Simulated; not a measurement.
# Ionisation energy and size from K⁴⁺ to Co⁴⁺

Aim: how ionisation energy and size change along these elements, and how far this level of theory lands from NIST. Each species and its ion are run in their NIST ground configurations.

Program: a radial shooting solver on a logarithmic mesh, Libxc functionals. Level of theory: Dirac Kohn-Sham, PBEsol, spin-unpolarised, spherical densities, finite nucleus; open shells fill j = l - 1/2 first. These are calculated values, not measurements, unless marked.

### Step 1. Starting point

| Item | Value |
| --- | --- |
| species | K⁴⁺, Ca⁴⁺, Sc⁴⁺, Ti⁴⁺, V⁴⁺, Cr⁴⁺, Mn⁴⁺, Fe⁴⁺, Co⁴⁺ |
| runs | 18, each species and its next ion |

### Step 2. K⁴⁺, [Ne] 3s2 3p3

Settings of this run:

```text
Z 19
configuration [Ne] 3s2 3p3
relativity Dirac
functional pbe_sol,pbe_sol
spin unpolarised
j_filling energy
nucleus finite rms 3.4349 fm
c 137.035999084
```

### Step 3. K⁵⁺, [Ne] 3s2 3p2

Settings, as their differences from step 2:

```diff
@@ -1,3 +1,3 @@
 Z 19
-configuration [Ne] 3s2 3p3
+configuration [Ne] 3s2 3p2
 relativity Dirac
```

### Step 4. Ca⁴⁺, [Ne] 3s2 3p4

Settings of this run:

```text
Z 20
configuration [Ne] 3s2 3p4
relativity Dirac
functional pbe_sol,pbe_sol
spin unpolarised
j_filling energy
nucleus finite rms 3.4776 fm
c 137.035999084
```

### Step 5. Ca⁵⁺, [Ne] 3s2 3p3

Settings, as their differences from step 4:

```diff
@@ -1,3 +1,3 @@
 Z 20
-configuration [Ne] 3s2 3p4
+configuration [Ne] 3s2 3p3
 relativity Dirac
```

### Step 6. Sc⁴⁺, [Ne] 3s2 3p5

Settings of this run:

```text
Z 21
configuration [Ne] 3s2 3p5
relativity Dirac
functional pbe_sol,pbe_sol
spin unpolarised
j_filling energy
nucleus finite rms 3.5459 fm
c 137.035999084
```

### Step 7. Sc⁵⁺, [Ne] 3s2 3p4

Settings, as their differences from step 6:

```diff
@@ -1,3 +1,3 @@
 Z 21
-configuration [Ne] 3s2 3p5
+configuration [Ne] 3s2 3p4
 relativity Dirac
```

### Step 8. Ti⁴⁺, [Ar]

Settings of this run:

```text
Z 22
configuration [Ar]
relativity Dirac
functional pbe_sol,pbe_sol
spin unpolarised
j_filling energy
nucleus finite rms 3.5921 fm
c 137.035999084
```

### Step 9. Ti⁵⁺, [Ne] 3s2 3p5

Settings, as their differences from step 8:

```diff
@@ -1,3 +1,3 @@
 Z 22
-configuration [Ar]
+configuration [Ne] 3s2 3p5
 relativity Dirac
```

### Step 10. V⁴⁺, [Ar] 3d1

Settings of this run:

```text
Z 23
configuration [Ar] 3d1
relativity Dirac
functional pbe_sol,pbe_sol
spin unpolarised
j_filling energy
nucleus finite rms 3.6002 fm
c 137.035999084
```

### Step 11. V⁵⁺, [Ar]

Settings, as their differences from step 10:

```diff
@@ -1,3 +1,3 @@
 Z 23
-configuration [Ar] 3d1
+configuration [Ar]
 relativity Dirac
```

### Step 12. Cr⁴⁺, [Ar] 3d2

Settings of this run:

```text
Z 24
configuration [Ar] 3d2
relativity Dirac
functional pbe_sol,pbe_sol
spin unpolarised
j_filling energy
nucleus finite rms 3.6452 fm
c 137.035999084
```

### Step 13. Cr⁵⁺, [Ar] 3d1

Settings, as their differences from step 12:

```diff
@@ -1,3 +1,3 @@
 Z 24
-configuration [Ar] 3d2
+configuration [Ar] 3d1
 relativity Dirac
```

### Step 14. Mn⁴⁺, [Ar] 3d3

Settings of this run:

```text
Z 25
configuration [Ar] 3d3
relativity Dirac
functional pbe_sol,pbe_sol
spin unpolarised
j_filling energy
nucleus finite rms 3.7057 fm
c 137.035999084
```

### Step 15. Mn⁵⁺, [Ar] 3d2

Settings, as their differences from step 14:

```diff
@@ -1,3 +1,3 @@
 Z 25
-configuration [Ar] 3d3
+configuration [Ar] 3d2
 relativity Dirac
```

### Step 16. Fe⁴⁺, [Ar] 3d4

Settings of this run:

```text
Z 26
configuration [Ar] 3d4
relativity Dirac
functional pbe_sol,pbe_sol
spin unpolarised
j_filling energy
nucleus finite rms 3.7377 fm
c 137.035999084
```

### Step 17. Fe⁵⁺, [Ar] 3d3

Settings, as their differences from step 16:

```diff
@@ -1,3 +1,3 @@
 Z 26
-configuration [Ar] 3d4
+configuration [Ar] 3d3
 relativity Dirac
```

### Step 18. Co⁴⁺, [Ar] 3d5

Settings of this run:

```text
Z 27
configuration [Ar] 3d5
relativity Dirac
functional pbe_sol,pbe_sol
spin unpolarised
j_filling energy
nucleus finite rms 3.7875 fm
c 137.035999084
```

### Step 19. Co⁵⁺, [Ar] 3d4

Settings, as their differences from step 18:

```diff
@@ -1,3 +1,3 @@
 Z 27
-configuration [Ar] 3d5
+configuration [Ar] 3d4
 relativity Dirac
```

Before running it: what results should come out? Wanted: for each run, species; configuration; Δ-SCF; NIST; −ε(HOMO); its level; widest level; its <r>.

As calculated:

```tsv
species	configuration	Δ-SCF (eV)	NIST (eV)	−ε(HOMO) (eV)	its level	widest level	its <r> (bohr)
K⁴⁺	[Ne] 3s2 3p3	79.946	82.7 (semi-emp.)	71.215	3p3/2	3p3/2	1.24
Ca⁴⁺	[Ne] 3s2 3p4	86.408	84.3 (semi-emp.)	77.128	3p3/2	3p3/2	1.16
Sc⁴⁺	[Ne] 3s2 3p5	92.883	91.95 (semi-emp.)	83.068	3p3/2	3p3/2	1.09
Ti⁴⁺	[Ar]	99.389	99.30 (exp.)	89.049	3p3/2	3p3/2	1.03
V⁴⁺	[Ar] 3d1	65.245	65.282 (exp.)	55.193	3d3/2	3d3/2	1.08
Cr⁴⁺	[Ar] 3d2	68.404	69.46 (semi-emp.)	58.012	3d3/2	3d3/2	1.02
Mn⁴⁺	[Ar] 3d3	71.472	72.4 (semi-emp.)	60.744	3d3/2	3d3/2	0.965
Fe⁴⁺	[Ar] 3d4	74.458	75.0 (semi-emp.)	63.398	3d3/2	3d3/2	0.919
Co⁴⁺	[Ar] 3d5	77.126	79.5 (semi-emp.)	65.764	3d5/2	3d5/2	0.879
```

Reference values: NIST Atomic Spectra Database (exp. measured, semi-emp. semi-empirical, theory a theoretical value adopted there). By these runs, which need not match the measured order, Ti⁴⁺ holds its electron most tightly (99.389 eV) and V⁴⁺ least (65.245 eV); the widest outer orbital is the 3p3/2 of K⁴⁺. The Δ-SCF values miss the measured or semi-empirical entries by -0.7 % in the signed mean; the largest miss is -3.3 % (K⁴⁺). Spin polarisation and multiplet splitting are left out, so open shells lie too high by an amount that depends on their filling.

**Sources of the measured values.**

From NIST Atomic Spectra Database: ionisation energy of Ti⁴⁺ 99.299 ± 0.012 eV; ionisation energy of V⁴⁺ 65.2816 eV.

Timing: 18 timed runs behind this took 0.05 to 0.07 s of wall time each (median 0.06 s), on one thread (processor not recorded).
